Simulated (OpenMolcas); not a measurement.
# Mn⁴⁺ among point charges: CASSCF and CASPT2 levels and susceptibility

Aim: the splitting of the states of Mn⁴⁺ in the field of 6 point charges, its lowest levels with spin-orbit coupling and its magnetic susceptibility.

Method: state-averaged CASSCF and CASPT2, spin-orbit coupling by RASSI with atomic mean-field integrals. Code: OpenMolcas 26.06.

### Step 1. The system

```
Species                           : Mn⁴⁺ (manganese, Z = 25, 21 electrons)
Basis                             : ANO-RCC-VDZP [5s4p2d1f], 34 functions
Scalar Hamiltonian                : DKH2, point nucleus
Inactive shells                   : 1s 2s 2p 3s 3p
Active space                      : 3 electrons in 5 orbitals (3d)
Some configurations of this space : 3d3
Orbitals                          : optimised for each spin and parity, averaged over all roots
```

The outer shells:

3d3
```
3d [↑ ][↑ ][↑ ][  ][  ]
```

The ion sits among 6 point charges of -2 e arranged as an octahedron (Oh), 2.29 Å from the ion.

The work runs as a chain of OpenMolcas steps in one folder; each step below is one input file. Labels, J, g values, rates, χT and fits are worked out afterwards by a script from the matrices that RASSI stores. The input lists half of the charges; inversion (Group=XYZ) makes the rest.

### Step 2. One- and two-electron integrals

The input, a.inp:

```
&GATEWAY
Coord
1

Mn 0.0 0.0 0.0
Basis=ANO-RCC-VDZP
Group=XYZ
NoMove
AngMom=0.0 0.0 0.0
AMFI
XField
3 Angstrom 0
2.290000 0.000000 0.000000 -2.000000
0.000000 2.290000 0.000000 -2.000000
0.000000 0.000000 2.290000 -2.000000
&SEWARD
```

The program printed:

```text
Basis set label: MN.ANO-RCC...5S4P2D1F.

      Electronic valence basis set:
      ------------------
      Associated Effective Charge  25.000000 au
      Associated Actual Charge     25.000000 au
      Nuclear Model: Point charge

      Shell  nPrim  nBasis  Cartesian Spherical Contaminant
         s      21       5        X
         p      15       4        X
         d      10       2                 X
         f       6       1                 X
                  Relativistic Douglas-Kroll-Hess integrals:
                    - DKH order of Hamiltonian: 2
                    - DKH order of Properties : 0
                  Atomic mean-field integrals
```

### Step 3. Reference wave functions, quartets of even parity, 10 roots

The input, a.inp:

```
&RASSCF
FileOrb=start.orb
Symmetry=1
Spin=4
nActEl=3 0 0
Inactive=3 6
Ras2=5 0
CIRoot=10 10 1
SDav=10
CIMx=300
Iter=120 100
PrWF=0.3
OrbListing=Nothing
MaxOrb=0
>>> COPY $Project.JobIph JOB001
```

start.orb holds the contracted functions of the basis, ordered by shell, or the orbitals of the step before.

The program printed:

```text
Wave function specifications:
      -----------------------------

      Number of closed shell electrons          18
      Number of electrons in active shells       3
      Max number of holes in RAS1 space          0
      Max nr of electrons in RAS3 space          0
      Number of inactive orbitals                9
      Number of active orbitals                  5
      Number of secondary orbitals              20
      Spin quantum number                      1.5
      State symmetry                             1
Orbital specifications:
      -----------------------

      Symmetry species                           1   2
                                                ag  au
      Frozen orbitals                            0   0
      Inactive orbitals                          3   6
      Active orbitals                            5   0
      RAS1 orbitals                              0   0
      RAS2 orbitals                              5   0
      RAS3 orbitals                              0   0
      Secondary orbitals                         7  13
      Deleted orbitals                           0   0
      Number of basis functions                 15  19
      Number of CSFs                            10
      Number of root(s) required                10
      Iter CI   SX   CI       RASSCF       Energy    max ROT     max BLB   max BLB  Level Ln srch  Step   QN
          iter iter root      energy       change     param      element    value   shift minimum  type update
 Nr of preliminary CI iterations:   1
      Total energies have been shifted. Add                -1000.00 au
        1   1    6    0  -164.20591948    0.00E+00  -2.34E-01*   5  11 2 -5.89E-01*  0.00   0.00    SX    NO
        2   1    4    0  -164.60263133   -3.97E-01* -3.73E-02    4  10 2  2.07E-01*  0.00   0.00    SX    NO
        3   1    4    0  -164.61561915   -1.30E-02*  2.49E-02    6  12 2 -4.15E-02*  0.00   0.00    SX    NO
        4   1    4    0  -164.61738088   -1.76E-03*  1.04E-02    6  12 2  2.18E-02*  0.00   0.00    SX    NO
        5   1    4    0  -164.61770409   -3.23E-04*  3.23E-03    6  12 2 -9.28E-03*  0.00   0.69    QN   YES
        6   1    3    0  -164.61778588   -8.18E-05* -7.22E-05    5  11 2 -1.17E-04*  0.00   1.02    QN   YES
        7   1    2    0  -164.61778591   -3.00E-08*  6.07E-07    5  11 2  3.42E-06   0.00   1.00    QN   YES
        8   1    2    0  -164.61778591   -6.82E-12   4.11E-08    3   9 1 -2.19E-07   0.00   1.16    QN   YES
      Convergence after  8 iterations
        9   1    2    0  -164.61778591   -9.09E-13   4.11E-08    3   9 1 -8.12E-09   0.00   1.16    QN   YES
      Natural orbitals and occupation numbers for root  1
      sym 1:   1.000000   1.000000  -0.000000   1.000000  -0.000000
      Natural orbitals and occupation numbers for root  2
      sym 1:   0.818833   0.181167   0.818833   1.000000   0.181167
      Natural orbitals and occupation numbers for root  3
      sym 1:   0.941862   1.000000   0.941862   0.058138   0.058138
::    RASSCF root number  1 Total energy:  -1164.65231598
::    RASSCF root number  2 Total energy:  -1164.64635171
::    RASSCF root number  3 Total energy:  -1164.64635171
::    RASSCF root number  4 Total energy:  -1164.64635171
::    RASSCF root number  5 Total energy:  -1164.64163283
::    RASSCF root number  6 Total energy:  -1164.64163283
::    RASSCF root number  7 Total energy:  -1164.64163283
::    RASSCF root number  8 Total energy:  -1164.55386317
::    RASSCF root number  9 Total energy:  -1164.55386317
::    RASSCF root number 10 Total energy:  -1164.55386317
```

### Step 4. Reference wave functions, doublets of even parity, 40 roots

The input, a.inp:

```
&RASSCF
FileOrb=start.orb
Symmetry=1
Spin=2
nActEl=3 0 0
Inactive=3 6
Ras2=5 0
CIRoot=40 40 1
SDav=40
CIMx=300
Iter=120 100
PrWF=0.3
OrbListing=Nothing
MaxOrb=0
>>> COPY $Project.JobIph JOB002
```

The program printed:

```text
Wave function specifications:
      -----------------------------

      Number of closed shell electrons          18
      Number of electrons in active shells       3
      Max number of holes in RAS1 space          0
      Max nr of electrons in RAS3 space          0
      Number of inactive orbitals                9
      Number of active orbitals                  5
      Number of secondary orbitals              20
      Spin quantum number                      0.5
      State symmetry                             1
Orbital specifications:
      -----------------------

      Symmetry species                           1   2
                                                ag  au
      Frozen orbitals                            0   0
      Inactive orbitals                          3   6
      Active orbitals                            5   0
      RAS1 orbitals                              0   0
      RAS2 orbitals                              5   0
      RAS3 orbitals                              0   0
      Secondary orbitals                         7  13
      Deleted orbitals                           0   0
      Number of basis functions                 15  19
      Number of CSFs                            40
      Number of root(s) required                40
      Iter CI   SX   CI       RASSCF       Energy    max ROT     max BLB   max BLB  Level Ln srch  Step   QN
          iter iter root      energy       change     param      element    value   shift minimum  type update
 Nr of preliminary CI iterations:   1
      Total energies have been shifted. Add                -1000.00 au
        1   1    3    0  -164.48441924    0.00E+00   1.51E-02    7  14 1 -1.24E-02*  0.00   0.00    SX    NO
        2   1    4    0  -164.48506391   -6.45E-04* -4.43E-03    6  10 2 -1.13E-02*  0.00   0.00    SX    NO
        3   1    4    0  -164.48513463   -7.07E-05*  2.06E-03    6  10 2  4.20E-03*  0.00   0.00    SX    NO
        4   1    3    0  -164.48514760   -1.30E-05* -8.86E-04    6  10 2 -1.87E-03*  0.00   0.00    SX    NO
        5   1    3    0  -164.48515006   -2.46E-06*  2.68E-04    6  10 2  8.09E-04*  0.00   0.70    QN   YES
        6   1    2    0  -164.48515063   -5.70E-07* -2.03E-07    6  10 2  7.93E-07   0.00   1.00    QN   YES
        7   1    1    0  -164.48515063    5.46E-12  -8.77E-12    3   9 1  2.13E-08   0.00   0.02    QN   YES
      Convergence after  7 iterations
        8   1    1    0  -164.48515063   -3.87E-12  -8.77E-12    3   9 1  2.13E-08   0.00   0.02    QN   YES
      Natural orbitals and occupation numbers for root  1
      sym 1:   0.285931   0.806015   0.835929   0.708318   0.363808
      Natural orbitals and occupation numbers for root  2
      sym 1:   0.285931   0.760826   0.730912   0.858524   0.363808
      Natural orbitals and occupation numbers for root  3
      sym 1:   0.351481   0.724612   0.732385   0.713452   0.478069
::    RASSCF root number  1 Total energy:  -1164.55411682
::    RASSCF root number  2 Total energy:  -1164.55411682
::    RASSCF root number  3 Total energy:  -1164.55370278
::    RASSCF root number  4 Total energy:  -1164.55370278
::    RASSCF root number  5 Total energy:  -1164.55370278
::    RASSCF root number  6 Total energy:  -1164.55359523
::    RASSCF root number  7 Total energy:  -1164.55108320
::    RASSCF root number  8 Total energy:  -1164.55108320
::    RASSCF root number  9 Total energy:  -1164.55108320
::    RASSCF root number 10 Total energy:  -1164.52577067
::    RASSCF root number 11 Total energy:  -1164.52577067
::    RASSCF root number 12 Total energy:  -1164.52577067
::    RASSCF root number 13 Total energy:  -1164.52372418
::    RASSCF root number 14 Total energy:  -1164.52372418
::    RASSCF root number 15 Total energy:  -1164.52372418
::    RASSCF root number 16 Total energy:  -1164.52089718
::    RASSCF root number 17 Total energy:  -1164.52089718
::    RASSCF root number 18 Total energy:  -1164.52033170
::    RASSCF root number 19 Total energy:  -1164.52033170
::    RASSCF root number 20 Total energy:  -1164.52033170
::    RASSCF root number 21 Total energy:  -1164.51939137
::    RASSCF root number 22 Total energy:  -1164.51939137
::    RASSCF root number 23 Total energy:  -1164.51939137
::    RASSCF root number 24 Total energy:  -1164.51058225
::    RASSCF root number 25 Total energy:  -1164.51058225
::    RASSCF root number 26 Total energy:  -1164.51058225
::    RASSCF root number 27 Total energy:  -1164.50889499
::    RASSCF root number 28 Total energy:  -1164.50889499
::    RASSCF root number 29 Total energy:  -1164.43311149
::    RASSCF root number 30 Total energy:  -1164.43210017
```

### Step 5. State interaction with spin-orbit coupling

The input, a.inp:

```
&RASSI
NrOfJobIphs=2 10 40
1 2 3 4 5 6 7 8 9 10
1 2 3 4 5 6 7 8 9 10 11 12 13 14 15 16 17 18 19 20 21 22 23 24 25 26 27
28 29 30 31 32 33 34 35 36 37 38 39 40
IphNames
JOB001
JOB002
EJob
SpinOrbit
DIPRint=1.0
SOCoupling=1000.0
Subsets=2
Property=9
'ANGMOM' 1 'ANGMOM' 2 'ANGMOM' 3 'MLTPL  1' 1 'MLTPL  1' 2 'MLTPL  1' 3
'AMFI' 1 'AMFI' 2 'AMFI' 3
SOProperty=3
'ANGMOM' 1 'ANGMOM' 2 'ANGMOM' 3
```

The program printed:

```text
SPIN-FREE ENERGIES:
  (Shifted by EMIN (a.u.) =      -1164.6523159833)

 SF State       Relative EMIN(au)   Rel lowest level(eV)    D:o, cm**(-1)      L_eff

     1             0.0000000000        0.0000000000              0.0000         3.0
     2             0.0059642717        0.1622961022           1309.0063         3.0
     3             0.0059642717        0.1622961022           1309.0063         3.0
     4             0.0059642717        0.1622961022           1309.0063         3.0
     5             0.0106831572        0.2907035166           2344.6820         3.0
     6             0.0106831572        0.2907035166           2344.6820         3.0
     7             0.0106831572        0.2907035166           2344.6820         3.0
    11             0.0981991598        2.6721352668          21552.2244         4.0
    12             0.0981991598        2.6721352668          21552.2244         4.0
    10             0.0984528090        2.6790374134          21607.8940         1.0
     8             0.0984528090        2.6790374134          21607.8940         1.0
     9             0.0984528090        2.6790374134          21607.8940         1.0
    13             0.0986132045        2.6834019961          21643.0967         4.0
    14             0.0986132045        2.6834019961          21643.0967         4.0
    15             0.0986132045        2.6834019961          21643.0967         4.0
    16             0.0987207562        2.6863286268          21666.7016         4.0
    17             0.1012327873        2.7546844755          22218.0287         4.0
    18             0.1012327873        2.7546844755          22218.0287         4.0
    19             0.1012327873        2.7546844755          22218.0287         4.0
    20             0.1265453142        3.4434734230          27773.4862         3.9
    21             0.1265453142        3.4434734230          27773.4862         3.9
    22             0.1265453142        3.4434734230          27773.4862         3.9
    23             0.1285918014        3.4991611759          28222.6382         4.9
    24             0.1285918014        3.4991611759          28222.6382         4.9
    25             0.1285918014        3.4991611759          28222.6382         4.9
    26             0.1314188007        3.5760877456          28843.0928         4.8
    27             0.1314188007        3.5760877456          28843.0928         4.8
    28             0.1319842832        3.5914753077          28967.2019         4.6
    29             0.1319842832        3.5914753077          28967.2019         4.6
    30             0.1319842832        3.5914753077          28967.2019         4.6
    31             0.1329246104        3.6170629158          29173.5799         3.6
    32             0.1329246104        3.6170629158          29173.5799         3.6
    33             0.1329246104        3.6170629158          29173.5799         3.6
    34             0.1417337296        3.8567712610          31106.9581         2.3
    35             0.1417337296        3.8567712610          31106.9581         2.3
    36             0.1417337296        3.8567712610          31106.9581         2.3
    37             0.1434209889        3.9026839250          31477.2687         2.4
    38             0.1434209889        3.9026839250          31477.2687         2.4
    39             0.2192044911        5.9648580736          48109.8249         3.0
    40             0.2202158094        5.9923774474          48331.7836         3.0
Eigenvalues of complex Hamiltonian:
   -----------------------------------
  (Shifted by EMIN (a.u.) =      -1164.6523159833)

 SO State       Relative EMIN(au)   Rel lowest level(eV)    D:o, cm**(-1)     J-value

     1            -0.0010961460        0.0000000000              0.0000         2.1
     2            -0.0010961460        0.0000000000              0.0000         2.1
     3            -0.0010961460        0.0000000000              0.0000         2.1
     4            -0.0010961460        0.0000000000              0.0000         2.1
     5             0.0047664643        0.1595297529           1286.6942         1.9
     6             0.0047664643        0.1595297529           1286.6942         2.2
     7             0.0047664643        0.1595297529           1286.6942         1.8
     8             0.0047664643        0.1595297529           1286.6942         2.2
     9             0.0048297626        0.1612521870           1300.5866         2.3
    10             0.0048297626        0.1612521870           1300.5866         2.3
    11             0.0059968432        0.1930100677           1556.7312         2.6
    12             0.0059968432        0.1930100677           1556.7312         3.1
    13             0.0059968432        0.1930100677           1556.7312         2.6
    14             0.0059968432        0.1930100677           1556.7312         3.1
    15             0.0062394617        0.1996120549           1609.9798         2.8
    16             0.0062394617        0.1996120549           1609.9798         2.8
    17             0.0094487703        0.2869417886           2314.3416         2.5
    18             0.0094487703        0.2869417886           2314.3416         2.5
    19             0.0106199294        0.3188106533           2571.3813         3.0
    20             0.0106199294        0.3188106533           2571.3813         3.3
    21             0.0106199294        0.3188106533           2571.3813         3.3
    22             0.0106199294        0.3188106533           2571.3813         2.9
    23             0.0122635534        0.3635359402           2932.1151         2.8
    24             0.0122635534        0.3635359402           2932.1151         3.5
    25             0.0122635534        0.3635359402           2932.1151         3.9
    26             0.0122635534        0.3635359402           2932.1151         3.3
    27             0.0131934315        0.3888392104           3136.1997         3.5
    28             0.0131934315        0.3888392104           3136.1997         3.5
    29             0.0966086532        2.6586830284          21443.7248         0.6
    30             0.0966086532        2.6586830284          21443.7248         0.6
    31             0.0969776799        2.6687247573          21524.7168         2.6
    32             0.0969776799        2.6687247573          21524.7168         2.6
    33             0.0969776799        2.6687247573          21524.7168         3.1
    34             0.0969776799        2.6687247573          21524.7168         3.1
    35             0.0972162226        2.6752158329          21577.0708         2.7
    36             0.0972162226        2.6752158329          21577.0708         2.7
    37             0.0973175740        2.6779737460          21599.3149         1.3
    38             0.0973175740        2.6779737460          21599.3149         1.4
    39             0.0973175740        2.6779737460          21599.3149         1.2
    40             0.0973175740        2.6779737460          21599.3149         1.1
    41             0.0993273072        2.7326613725          22040.4004         2.5
Weights of the five most important spin-orbit-free states for each spin-orbit state.

 SO State  Total energy (au)           Spin-free states, spin, and weights
 -------------------------------------------------------------------------------------------------------
    1        -0.001096       1 1.5  0.8543    4 1.5  0.0707    3 1.5  0.0484    2 1.5  0.0206    6 1.5  0.0019
    2        -0.001096       1 1.5  0.8543    2 1.5  0.0770    3 1.5  0.0452    4 1.5  0.0175    7 1.5  0.0020
    3        -0.001096       1 1.5  0.8543    4 1.5  0.0711    2 1.5  0.0482    3 1.5  0.0203    7 1.5  0.0020
    4        -0.001096       1 1.5  0.8543    3 1.5  0.0724    2 1.5  0.0404    4 1.5  0.0269    6 1.5  0.0020
    5         0.004766       4 1.5  0.3306    3 1.5  0.3060    7 1.5  0.1664    2 1.5  0.0697    6 1.5  0.0559
    6         0.004766       3 1.5  0.3468    2 1.5  0.3086    5 1.5  0.1568    6 1.5  0.0543    4 1.5  0.0509
    7         0.004766       4 1.5  0.4207    2 1.5  0.1635    7 1.5  0.1247    3 1.5  0.1222    6 1.5  0.1173
    8         0.004766       2 1.5  0.4000    3 1.5  0.1668    4 1.5  0.1395    5 1.5  0.1352    6 1.5  0.1173
    9         0.004830       2 1.5  0.3129    4 1.5  0.3129    3 1.5  0.3129    6 1.5  0.0203    7 1.5  0.0203
   10         0.004830       4 1.5  0.3129    2 1.5  0.3129    3 1.5  0.3129    7 1.5  0.0203    5 1.5  0.0203
   11         0.005997       4 1.5  0.4550    2 1.5  0.2105    3 1.5  0.1435    1 1.5  0.1033    7 1.5  0.0404
   12         0.005997       3 1.5  0.3969    2 1.5  0.3274    1 1.5  0.1033    4 1.5  0.0846    5 1.5  0.0511
```

Time for these steps: 6.8 s (1 thread, shared host).

Spin-free states, with their symmetry labels:

```csv
state,degeneracy,E (cm-1),free-ion L (%)
4A2,1,0,F (100)
4T2,3,1309,F (100)
4T1,3,2345,F (100)
2E,2,21552,G (96)
4T1,3,21608,P (100)
2T1,3,21643,G (97)
2A1,1,21667,G (100)
2T2,3,22218,G (99)
2T1,3,27773,H (59)
2T2,3,28223,H (93)
2E,2,28843,H (90)
2T1,3,28967,H (86)
2T1,3,29174,H (53)
2T2,3,31107,D (93)
2E,2,31477,D (90)
2A2,1,48110,F (100)
2T2,3,48332,F (100)
2T1,3,48591,F (100)
2E,2,74955,D (100)
2T2,3,75342,D (100)
```

With spin-orbit coupling:

```tsv
E (cm-1)	Degeneracy	Label	2S+1	g
0.0	4	Γ8	4	
1287	4	Γ8	4	
1301	2	Γ7	4	1.69 1.69 1.69
1557	4	Γ8	4	
1610	2	Γ6	4	2.86 2.86 2.86
2314	2	Γ7	4	0.31 0.31 0.31
2571	4	Γ8	4	
2932	4	Γ8	4	
3136	2	Γ6	4	4.86 4.86 4.86
21444	2	Γ6	4	2.41 2.41 2.41
21525	4	Γ8	2	
21577	2	Γ6	2	1.66 1.66 1.66
21599	4	Γ8	4	
22040	4	Γ8	4	
22045	2	Γ7	4	2.55 2.55 2.55
22078	4	Γ8	2	
22154	2	Γ7	2	2.53 2.53 2.53
22206	2	Γ6	2	3.91 3.91 3.91
22575	4	Γ8	2	
27736	2	Γ6	2	2.20 2.20 2.20
28036	4	Γ8	2	
28470	4	Γ8	2	
28681	2	Γ7	2	3.87 3.87 3.87
29026	4	Γ8	2
```

Principal g values are given for doublets only; a zero marks a field direction without first-order Zeeman splitting.

Powder χT (cm³ K/mol): 0.66 at 2 K, 0.66 at 5 K, 0.67 at 10 K, 0.68 at 20 K, 0.72 at 50 K, 0.78 at 100 K, 0.84 at 150 K, 0.91 at 200 K, 0.97 at 250 K, 1.03 at 300 K.

A ligand-field fit to the states below 45000 cm-1 gives 10Dq = 1338 cm-1, B = 1332 cm-1 and C = 5010 cm-1 (C/B = 3.76), with a deviation of 34 cm-1.

Orbitals of the lowest block (energies include the constant potential of the surroundings):

```csv
shell,space,energy (hartree),mean occupation,⟨r²⟩ (bohr²)
1s,inactive,-241.9153,2.000,0.00495
2s,inactive,-29.0217,2.000,0.0909
2p,inactive,-24.3759,6.000,0.0744
3s,inactive,-3.2242,2.000,0.817
3p,inactive,-1.8039,6.000,0.896
3d,RAS2,,3.000,1.14
```

[end of part 1 of 2]

Of two timed runs behind this, the shorter took 2.2 s of wall time and the longer 6.8 s, on one thread (processor not recorded).
